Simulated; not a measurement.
# Zr2Se3S3: guest atoms put in, part 2 of 3

The task, for Zr2Se3S3: test it as a host for Zn.

DFT PBE+D3(BJ), scalar-relativistic, plane waves, PAW. The steps go on from the part before.

### 5 The log goes on: 1 Zn put on empty site 1 of 1 host cells, relaxed

The log, continued:

```text
relax step   6: F+E_penalty+E_count = -30812.20068722 eV  Δ(F+E_penalty+E_count) = -8.659e-2 eV  max|allowed force component| = 3.051e-1 eV/Å  Δτ_max = 0.0836 Å  P = -0.632 GPa  Ω = 177.773 Å³  energy of the carried Pulay correction = -4.194e-5 eV  (14 SCF iters, accepted)
Crystal: 9 atoms, lattice volume = 176.710 Å³
Basis set: ecut = 420 eV, 3429 PW (Γ), exchange–correlation on 72×50×128 points (8 copies of the dense FFT grid, shifted against one another)
iter 1 solved again at ethr=2.10e-5 eV; its pass at ethr=3.10e-3 eV (dr2=2.14e-2 eV) is discarded
SCF iter   1: F=—  HF=-30812.229077 eV  |F-HF|=—  |Δ(HF+E_count)|=         —  Δρ=3.72e-3  dr2=2.14e-2  ethr=2.10e-5  ⟨swp⟩=1.9  Hψ=6198  notcnv=0
preconditioner: auto → Kerker (q_TF=auto, 2.490 Å⁻¹)  [metal: Δε(μ)=0.060 eV  Ē_g=8.578 eV  σ=0.100 eV  W_gap=0.32  n_scr=48 (ndim 8)  ℏωp=20.9 eV  f_vac=0.005  D(μ)=2.99/eV (n_scr^D=14)]
SCF iter   2: F=—  HF=-30812.224385 eV  |F-HF|=—  |Δ(HF+E_count)|=   4.69e-3  Δρ=1.96e-3  dr2=6.82e-3  ethr=2.10e-5  ⟨swp⟩=2.0  Hψ=1546  notcnv=0
SCF iter   3: F=—  HF=-30812.222729 eV  |F-HF|=—  |Δ(HF+E_count)|=   1.66e-3  Δρ=2.86e-4  dr2=4.15e-4  ethr=6.68e-6  ⟨swp⟩=2.0  Hψ=2019  notcnv=0
SCF iter   4: F=—  HF=-30812.222630 eV  |F-HF|=—  |Δ(HF+E_count)|=   9.91e-5  Δρ=1.41e-4  dr2=8.02e-5  ethr=4.06e-7  ⟨swp⟩=2.0  Hψ=2660  notcnv=0
SCF iter   5: F=—  HF=-30812.222597 eV  |F-HF|=—  |Δ(HF+E_count)|=   3.26e-5  Δρ=5.93e-5  dr2=2.84e-5  ethr=7.86e-8  ⟨swp⟩=2.0  Hψ=2662  notcnv=0
SCF iter   6: F=—  HF=-30812.222596 eV  |F-HF|=—  |Δ(HF+E_count)|=   1.30e-6  Δρ=4.00e-5  dr2=7.71e-6  ethr=2.78e-8  ⟨swp⟩=2.0  Hψ=2000  notcnv=0
SCF iter   7: F=—  HF=-30812.222596 eV  |F-HF|=—  |Δ(HF+E_count)|=   3.32e-7  Δρ=4.10e-5  dr2=3.19e-6  ethr=7.56e-9  ⟨swp⟩=2.0  Hψ=1981  notcnv=0
SCF iter   8: F=-30812.222595 eV  HF=-30812.222595 eV  |F-HF|=3.36e-7  |Δ(HF+E_count)|=   1.11e-6  Δρ=9.59e-6  dr2=5.53e-7  ethr=8.82e-10  ⟨swp⟩=3.4  Hψ=5576  notcnv=0
SCF 7 converged in 8 iterations: F = -30812.222595 eV  dr2 = 5.53e-7
relax step   7: F+E_penalty+E_count = -30812.22259503 eV  Δ(F+E_penalty+E_count) = -2.191e-2 eV  max|allowed force component| = 6.114e-2 eV/Å  Δτ_max = 0.0600 Å  P = -0.055 GPa  Ω = 176.710 Å³  energy of the carried Pulay correction = +1.530e-4 eV  (8 SCF iters, dr2 threshold 9.00e-7 eV, accepted)
Crystal: 9 atoms, lattice volume = 176.601 Å³
Basis set: ecut = 420 eV, 3427 PW (Γ), exchange–correlation on 72×50×128 points (8 copies of the dense FFT grid, shifted against one another)
iter 1 solved again at ethr=5.09e-6 eV; its pass at ethr=3.10e-3 eV (dr2=5.19e-3 eV) is discarded
SCF iter   1: F=—  HF=-30812.224692 eV  |F-HF|=—  |Δ(HF+E_count)|=         —  Δρ=1.77e-3  dr2=5.08e-3  ethr=5.09e-6  ⟨swp⟩=2.0  Hψ=5708  notcnv=0
preconditioner: auto → Kerker (q_TF=auto, 2.490 Å⁻¹)  [metal: Δε(μ)=0.056 eV  Ē_g=8.599 eV  σ=0.100 eV  W_gap=0.30  n_scr=48 (ndim 8)  ℏωp=20.9 eV  f_vac=0.005  D(μ)=3.11/eV (n_scr^D=14)]
SCF iter   2: F=—  HF=-30812.223754 eV  |F-HF|=—  |Δ(HF+E_count)|=   9.38e-4  Δρ=9.13e-4  dr2=1.75e-3  ethr=4.98e-6  ⟨swp⟩=2.0  Hψ=1559  notcnv=0
SCF iter   3: F=—  HF=-30812.223445 eV  |F-HF|=—  |Δ(HF+E_count)|=   3.09e-4  Δρ=2.05e-4  dr2=2.02e-4  ethr=1.72e-6  ⟨swp⟩=2.0  Hψ=1940  notcnv=0
SCF iter   4: F=—  HF=-30812.223399 eV  |F-HF|=—  |Δ(HF+E_count)|=   4.63e-5  Δρ=1.40e-4  dr2=8.47e-5  ethr=1.98e-7  ⟨swp⟩=2.0  Hψ=2565  notcnv=0
SCF iter   5: F=—  HF=-30812.223383 eV  |F-HF|=—  |Δ(HF+E_count)|=   1.67e-5  Δρ=5.14e-5  dr2=2.54e-5  ethr=8.30e-8  ⟨swp⟩=2.0  Hψ=1792  notcnv=0
SCF iter   6: F=—  HF=-30812.223378 eV  |F-HF|=—  |Δ(HF+E_count)|=   4.15e-6  Δρ=2.70e-5  dr2=7.61e-6  ethr=2.49e-8  ⟨swp⟩=2.0  Hψ=2483  notcnv=0
SCF iter   7: F=—  HF=-30812.223378 eV  |F-HF|=—  |Δ(HF+E_count)|=   5.48e-7  Δρ=1.43e-5  dr2=1.15e-6  ethr=7.46e-9  ⟨swp⟩=2.0  Hψ=2010  notcnv=0
SCF iter   8: F=-30812.223378 eV  HF=-30812.223378 eV  |F-HF|=4.24e-8  |Δ(HF+E_count)|=   1.70e-8  Δρ=4.74e-6  dr2=1.33e-7  ethr=2.29e-10  ⟨swp⟩=3.3  Hψ=5706  notcnv=0
SCF 8 converged in 8 iterations: F = -30812.223378 eV  dr2 = 1.33e-7
relax step   8: F+E_penalty+E_count = -30812.22337777 eV  Δ(F+E_penalty+E_count) = -7.827e-4 eV  max|allowed force component| = 5.390e-2 eV/Å  Δτ_max = 0.0290 Å  P = +0.096 GPa  Ω = 176.601 Å³  energy of the carried Pulay correction = +1.729e-4 eV  (8 SCF iters, dr2 threshold 2.34e-7 eV, accepted)
Crystal: 9 atoms, lattice volume = 176.735 Å³
Basis set: ecut = 420 eV, 3431 PW (Γ), exchange–correlation on 72×50×128 points (8 copies of the dense FFT grid, shifted against one another)
iter 1 solved again at ethr=8.59e-7 eV; its pass at ethr=3.10e-3 eV (dr2=8.76e-4 eV) is discarded
SCF iter   1: F=—  HF=-30812.224220 eV  |F-HF|=—  |Δ(HF+E_count)|=         —  Δρ=6.50e-4  dr2=8.74e-4  ethr=8.59e-7  ⟨swp⟩=2.6  Hψ=5967  notcnv=0
preconditioner: auto → Kerker (q_TF=auto, 2.489 Å⁻¹)  [metal: Δε(μ)=0.058 eV  Ē_g=8.595 eV  σ=0.100 eV  W_gap=0.31  n_scr=48 (ndim 8)  ℏωp=20.9 eV  f_vac=0.005  D(μ)=3.10/eV (n_scr^D=14)]
SCF iter   2: F=—  HF=-30812.224064 eV  |F-HF|=—  |Δ(HF+E_count)|=   1.56e-4  Δρ=3.35e-4  dr2=2.85e-4  ethr=8.56e-7  ⟨swp⟩=1.0  Hψ=1488  notcnv=0
SCF iter   3: F=—  HF=-30812.224003 eV  |F-HF|=—  |Δ(HF+E_count)|=   6.07e-5  Δρ=6.02e-5  dr2=3.03e-5  ethr=2.79e-7  ⟨swp⟩=2.0  Hψ=2662  notcnv=0
SCF iter   4: F=—  HF=-30812.223983 eV  |F-HF|=—  |Δ(HF+E_count)|=   1.99e-5  Δρ=3.79e-5  dr2=7.33e-6  ethr=2.97e-8  ⟨swp⟩=2.0  Hψ=2660  notcnv=0
SCF iter   5: F=—  HF=-30812.223982 eV  |F-HF|=—  |Δ(HF+E_count)|=   1.36e-6  Δρ=2.05e-5  dr2=1.94e-6  ethr=7.19e-9  ⟨swp⟩=2.0  Hψ=2633  notcnv=0
SCF iter   6: F=—  HF=-30812.223982 eV  |F-HF|=—  |Δ(HF+E_count)|=   1.63e-7  Δρ=1.52e-5  dr2=5.74e-7  ethr=1.91e-9  ⟨swp⟩=2.0  Hψ=1964  notcnv=0
SCF iter   7: F=-30812.223982 eV  HF=-30812.223982 eV  |F-HF|=1.14e-7  |Δ(HF+E_count)|=   1.28e-7  Δρ=6.55e-6  dr2=1.66e-7  ethr=1.78e-10  ⟨swp⟩=6.0  Hψ=5849  notcnv=0
SCF 9 converged in 7 iterations: F = -30812.223982 eV  dr2 = 1.66e-7
relax step   9: F+E_penalty+E_count = -30812.22398153 eV  Δ(F+E_penalty+E_count) = -6.038e-4 eV  max|allowed force component| = 8.464e-3 eV/Å  Δτ_max = 0.0080 Å  P = -0.008 GPa  Ω = 176.735 Å³  energy of the carried Pulay correction = +1.483e-4 eV  (7 SCF iters, dr2 threshold 1.82e-7 eV, accepted)
Basis set: ecut = 420 eV, 3431 PW (Γ), exchange–correlation on 80×50×128 points (8 copies of the dense FFT grid, shifted against one another)
Initial wavefunctions: pseudopotential atomic-orbital guess (no wavefunctions were taken with the density)
iter 1 solved again at ethr=9.09e-8 eV; its pass at ethr=3.10e-3 eV (dr2=9.27e-5 eV) is discarded
SCF iter   1: F=—  HF=-30812.222229 eV  |F-HF|=—  |Δ(HF+E_count)|=         —  Δρ=3.31e-4  dr2=4.53e-6  ethr=9.09e-8  ⟨swp⟩=3.0  Hψ=10076  notcnv=0
preconditioner: auto → Kerker (q_TF=auto, 2.489 Å⁻¹)  [metal: Δε(μ)=0.058 eV  Ē_g=8.594 eV  σ=0.100 eV  W_gap=0.31  n_scr=48 (ndim 8)  ℏωp=20.9 eV  f_vac=0.005  D(μ)=3.10/eV (n_scr^D=14)]
SCF iter   2: F=—  HF=-30812.223427 eV  |F-HF|=—  |Δ(HF+E_count)|=   1.20e-3  Δρ=1.68e-4  dr2=1.26e-6  ethr=4.44e-9  ⟨swp⟩=2.0  Hψ=1678  notcnv=0
SCF iter   3: F=—  HF=-30812.223859 eV  |F-HF|=—  |Δ(HF+E_count)|=   4.32e-4  Δρ=5.20e-6  dr2=4.85e-8  ethr=1.23e-9  ⟨swp⟩=2.0  Hψ=1932  notcnv=0
SCF iter   4: F=—  HF=-30812.223859 eV  |F-HF|=—  |Δ(HF+E_count)|=   6.18e-9  Δρ=2.04e-6  dr2=2.91e-8  ethr=4.75e-11  ⟨swp⟩=2.0  Hψ=1935  notcnv=0
SCF iter   5: F=—  HF=-30812.223859 eV  |F-HF|=—  |Δ(HF+E_count)|=   4.24e-9  Δρ=1.19e-6  dr2=1.49e-8  ethr=2.85e-11  ⟨swp⟩=2.0  Hψ=1614  notcnv=0
SCF iter   6: F=—  HF=-30812.223859 eV  |F-HF|=—  |Δ(HF+E_count)|=   3.80e-9  Δρ=5.00e-7  dr2=2.26e-9  ethr=1.46e-11  ⟨swp⟩=2.0  Hψ=2011  notcnv=0
SCF iter   7: F=-30812.223859 eV  HF=-30812.223859 eV  |F-HF|=8.73e-11  |Δ(HF+E_count)|=  4.66e-10  Δρ=2.12e-7  dr2=1.77e-10  ethr=2.03e-12  ⟨swp⟩=4.2  Hψ=5282  notcnv=0
SCF 10 converged in 7 iterations: F = -30812.223859 eV  dr2 = 1.77e-10
relax step  10: F+E_penalty+E_count = -30812.22385938 eV  Δ(F+E_penalty+E_count) = +1.221e-4 eV  max|allowed force component| = 8.382e-3 eV/Å  Δτ_max = 0.0000 Å  P = -0.007 GPa  Ω = 176.735 Å³  stress off target by 3.31e-2 GPa  SCF on the basis re-selected at this cell (its energy is not comparable with the rows above)  (7 SCF iters)
basis re-selected at this cell: Δ(F+E_penalty+E_count) = +1.221e-4 eV, ΔP = +0.001 GPa vs the last step (what re-selecting the basis moved, of the pressure what is left beyond the Pulay correction that the steps carried, after the strain that the cell walked since its last selection, with what the two solves' SCF thresholds leave and, on support functions, any second-order correction that the steps lacked; it is no measure of the basis error at this ecutwfc). The dense FFT grid was sized anew with the basis: this SCF ran on 40×25×64 points, the steps before it on 36×25×64, so part of this shift can come from that change (see relax.cell in the input reference). This SCF's stress stands 3.31e-2 GPa from its target on what of the cell is left free (relax.cell.stress_tol is 2.40e-1 GPa) and its largest allowed force component is 8.38e-3 eV/Å (relax.f_tol is 3.25e-2 eV/Å): within both
SCF converged after 7 iterations
Free energy (F): -30812.223859 eV
Harris-Foulkes:  -30812.223859 eV  (|F-HF|=8.73e-11)
Internal energy: -30812.208349 eV  (E = F + TS)
E sigma→0 (E₀):  -30812.216104 eV
Entropy (-TS):   -0.015511 eV (-1.723 meV/atom)
Fermi energy:    11.047061 eV
--- Per-component energies (eV) ---
  E_band       = -1205.699823
  E_kinetic    = 1478.279616
  E_local      = -11061.630317  (includes V_loc(G=0)·N_el)
  E_nonlocal   = -928.468114
  E_hartree    = 5109.374584
  E_xc         = -1068.731998
  E_vxc        = -996.620214  (∫ρ·V_xc dr)
  E_paw        = -15270.755653  (= ΣΔE_a)
  E_vpaw       = 83.992442  (= ΣTr[D̂ρ^β])
  E_aug_tail   = -0.002060  (compensation charges beyond the density's cutoff)
  E_ewald      = -9066.498945
  E_disp       = -3.775463  (pairwise vdW)
  E_smearing   = -0.015511  (= −TS)
  E_closure    = 0.000000  (closes the sum)
  Σ components = -30812.223859   (vs F -30812.223859, Δ=0.00e0)
--- Forces (eV/Å), atoms counted from 1 ---
  atom   1  Zr    -0.00030284    -0.00000000    -0.00219834
  atom   2  Zr    -0.00510294    -0.00000000     0.00313459
  atom   3  Se     0.00494510    -0.00000000    -0.00091156
  atom   4  Se     0.00019796    -0.00000000     0.00235929
  atom   5  Se    -0.00148126     0.00000000    -0.00630282
  atom   6  S      0.00259510    -0.00000000    -0.00422286
  atom   7  S     -0.00838197     0.00000000     0.00603605
  atom   8  S      0.00483895     0.00000000     0.00097152
  atom   9  Zn     0.00269238     0.00000000     0.00113360
  max |Σ_I F_I| component: 5.26e-7 eV/Å
--- Stress (GPa, compression-positive) ---
       -0.022228      -0.000000      -0.013624
       -0.000000       0.016955       0.000000
       -0.013624       0.000000      -0.016125
  P = ⅓ Tr σ = -0.0071 GPa (-0.071 kbar)
--- Band table (eV; the first three rows and the last of 24) ---
  k-point 0: bands = ["-39.0882", "-38.7050", "-37.0754", "-37.0236", "-37.0180", "-36.8508", "-36.8479", "-36.6542", "-36.6505", "-36.6437", "-36.6378", "-36.6323", "-36.5969", "-36.5933", "-36.5777", "-36.5711", "-36.5639", "-17.1393", "-17.1254", "-17.0222", "-16.7806", "-16.7219", "-16.6853", "-4.2988", "-3.5955", "-2.6380", "-1.5519", "-1.4228", "-1.0968", "2.5711", "3.0098", "3.1258", "3.1906", "3.2199", "3.8957", "4.6028", "5.3636", "5.5937", "5.8880", "6.8442", "7.6924", "7.7337", "8.3803", "8.4189", "8.5701", "8.8400", "9.4180", "9.7417", "10.1905", "10.5969", "10.7985", "11.2141", "12.3400", "12.6076", "12.8319", "13.0940", "13.1873", "13.2035", "13.3545", "13.5437", "13.7702", "14.2436"]
  k-point 1: bands = ["-39.0882", "-38.7050", "-37.0754", "-37.0236", "-37.0180", "-36.8508", "-36.8479", "-36.6542", "-36.6505", "-36.6437", "-36.6378", "-36.6323", "-36.5969", "-36.5933", "-36.5777", "-36.5711", "-36.5639", "-17.1393", "-17.1254", "-17.0222", "-16.7806", "-16.7219", "-16.6853", "-4.1644", "-3.8445", "-2.4945", "-1.5545", "-1.4230", "-1.0973", "2.5683", "3.0098", "3.1672", "3.1909", "3.2177", "3.8041", "4.4383", "4.9425", "5.5950", "6.8164", "7.2559", "7.6593", "7.7355", "8.1770", "8.4072", "8.5300", "8.8421", "9.0656", "9.4167", "10.1476", "10.4041", "10.5868", "11.5177", "12.3292", "12.8389", "12.9129", "13.0935", "13.1812", "13.2067", "13.3919", "13.4354", "13.8498", "14.2047"]
  k-point 2: bands = ["-39.0853", "-38.7022", "-37.0753", "-37.0237", "-37.0180", "-36.8506", "-36.8477", "-36.6543", "-36.6505", "-36.6437", "-36.6377", "-36.6320", "-36.5969", "-36.5933", "-36.5777", "-36.5710", "-36.5636", "-17.1290", "-17.1191", "-17.0761", "-16.7711", "-16.7411", "-16.7141", "-4.1091", "-3.5029", "-2.5515", "-1.5217", "-1.3730", "-1.0373", "2.7107", "3.0032", "3.0951", "3.2142", "3.2874", "3.8240", "4.6437", "5.4956", "5.6622", "5.7760", "6.4904", "7.3131", "7.6562", "7.8231", "7.9984", "8.4534", "8.6420", "8.8990", "9.3221", "9.6218", "9.7996", "11.3722", "11.5676", "12.3783", "12.6945", "12.7193", "12.8473", "13.1348", "13.3973", "13.5309", "13.9112", "14.0289", "14.7636"]
  k-point 23: bands = ["-39.0767", "-38.6938", "-37.0752", "-37.0240", "-37.0179", "-36.8503", "-36.8470", "-36.6546", "-36.6504", "-36.6438", "-36.6373", "-36.6312", "-36.5973", "-36.5932", "-36.5779", "-36.5704", "-36.5628", "-17.2340", "-17.1057", "-17.0956", "-16.9057", "-16.7410", "-16.6935", "-2.7891", "-2.6717", "-2.2987", "-2.0218", "-1.7769", "-1.7379", "3.0729", "3.0740", "3.1231", "3.2436", "3.3157", "4.0429", "4.8175", "5.1004", "6.0735", "6.1894", "6.8206", "6.9083", "7.1298", "7.6177", "7.6605", "7.7470", "8.0291", "8.3748", "8.5679", "8.7445", "8.7521", "9.4626", "9.4994", "11.7826", "12.8226", "13.1696", "13.1915", "13.3642", "13.3691", "14.0038", "14.1565", "14.8214", "15.0125"]
--- Relaxed structure (9 steps of the walk, 8 accepted, 1 SCFs on fresh bases) ---
  F+E_penalty+E_count = -30812.22385938 eV   max|allowed force component| = 8.382e-3 eV/Å   (the final SCF, on the basis selected at the relaxed cell)
  cell:  # Å, volume = 176.7352 Å³
    - [5.407907932226776, 1.1574716852991962e-17, -0.04569343714243353]
    - [8.160901879399026e-18, 3.604773461473863, 1.6321803758798022e-17]
    - [-1.1189353143935015, 3.826915649221462e-17, 9.075454306518104]
  atoms:
    - { symbol: Zr, position: [0.711541288899476, 0.5, 0.3247736857065292] }
    - { symbol: Zr, position: [0.2854137231625581, 0.0, 0.6647444390626205] }
    - { symbol: Se, position: [0.42677799987264614, -1.1555579666323415e-33, 0.15781181903605834] }
    - { symbol: Se, position: [0.2378987560381372, 0.5, 0.4438363439744162] }
    - { symbol: Se, position: [0.7612672509426864, -7.703719777548943e-34, 0.5485114561405455] }
    - { symbol: S, position: [0.08812974558092902, 0.5, 0.8331671268390971] }
    - { symbol: S, position: [0.9264499221156747, -2.6963019221421302e-33, 0.1695604973817369] }
    - { symbol: S, position: [0.5584808485813519, 0.5, 0.8310326781095597] }
    - { symbol: Zn, position: [0.83737379820654, -4.622231866529366e-33, 0.9154518427494351] }
```

It took 80 s on 2 threads of Intel Xeon 6975P-C (Granite Rapids), shared host; peak memory 0.65 GiB.

Relaxation path:

```csv
step,energy from step 1 (eV/cell),largest force component (eV/Å),pressure (GPa),volume (Å³)
1,0.0000,1.8906,3.35,177.54
2,-0.5827,1.3476,0.19,179.32
3,-0.8507,0.8587,0.65,174.94
4,-0.9644,0.4158,0.73,174.52
5x,-0.7740,1.0575,-1.17,178.51
6,-1.0509,0.3051,-0.63,177.77
7,-1.0729,0.0611,-0.06,176.71
8,-1.0736,0.0539,0.10,176.60
9,-1.0742,0.0085,-0.01,176.74
10,-1.0741,0.0084,-0.01,176.74
```

Step 1 is the start. Step 10 repeats the geometry before on a plane-wave basis chosen anew for that cell, so the energy can jump there without any move; the table keeps such jumps. 1 step was tried and not accepted (marked x).

| input's cell | before | after | change |
| --- | --- | --- | --- |
| a (Å) | 5.275 | 5.408 | +2.5 % |
| b (Å) | 3.678 | 3.605 | -2.0 % |
| c (Å) | 9.217 | 9.144 | -0.8 % |
| β (°) | 96.94 | 97.51 | +0.57° |
| volume (Å³/atom) | 19.73 | 19.64 | -0.5 % |

The atom that moved most is Zn9, by 0.24 Å, apart from the change of the cell.

### 6 Relaxing cell and atoms

File input.yaml:

```yaml
crystal:
  lattice:
    - [5.4079079322, 0.0, -0.0456934371]
    - [0.0, 3.6047734615, 0.0]
    - [-1.1189353144, 0.0, 9.0754543065]
  atoms:
    - { symbol: Zr, position: [0.7115412889, 0.5, 0.3247736857] }
    - { symbol: Zr, position: [0.2854137232, 0.0, 0.6647444391] }
    - { symbol: Se, position: [0.4267779999, 0.0, 0.157811819] }
    - { symbol: Se, position: [0.237898756, 0.5, 0.443836344] }
    - { symbol: Se, position: [0.7612672509, 0.0, 0.5485114561] }
    - { symbol: S, position: [0.0881297456, 0.5, 0.8331671268] }
    - { symbol: S, position: [0.9264499221, 0.0, 0.1695604974] }
    - { symbol: S, position: [0.5584808486, 0.5, 0.8310326781] }
    - { symbol: Zn, position: [0.8373737982, 0.0, 0.9154518427] }
basis:
  ecutwfc: 420
kpoints:
  mp_grid: { grid: [6, 8, 4] }
hamiltonian:
  xc: pbe
  dispersion: d3bj
scf:
  occupations: { method: gaussian, width: 0.1 }
output:
  forces: true
  stress: true
  eigenvalues: true
relax:
  adjacent_minimum: "off"
  f_tol: 0.025
  max_steps: 70
  cell: { stress_tol: 0.12 }
```

Command:

```console
$ dft run input.yaml --threads 2 --pin off --max-ram 5120MiB --backend cpu --events-out ev --progress --plain --runs-dir out
```

The program printed (excerpt; [...] marks lines left out):

```text
Warning: RAYON_NUM_THREADS=2 ignored (pool sized by the plan → 2); use --threads N
[...]
Pseudopotentials: kind: paw
Pseudopotential: Zr, paw, valence charge 12, recommended cutoff 420 eV (normal), Zr.paw
Pseudopotential: Se, paw, valence charge 16, recommended cutoff 420 eV (normal), Se.paw
Pseudopotential: S, paw, valence charge 6, recommended cutoff 420 eV (normal), S.paw
Pseudopotential: Zn, paw, valence charge 12, recommended cutoff 420 eV (normal), Zn.paw
[...]
relax step  13: F+E_penalty+E_count = -30812.60627005 eV  Δ(F+E_penalty+E_count) = -8.054e-2 eV  max|allowed force component| = 3.797e-1 eV/Å  Δτ_max = 0.1970 Å  P = -0.076 GPa  Ω = 181.877 Å³  energy of the carried Pulay correction = -9.710e-4 eV  (9 SCF iters, dr2 threshold 9.00e-7 eV, accepted)
```

(Continued in part 3 of 3.)
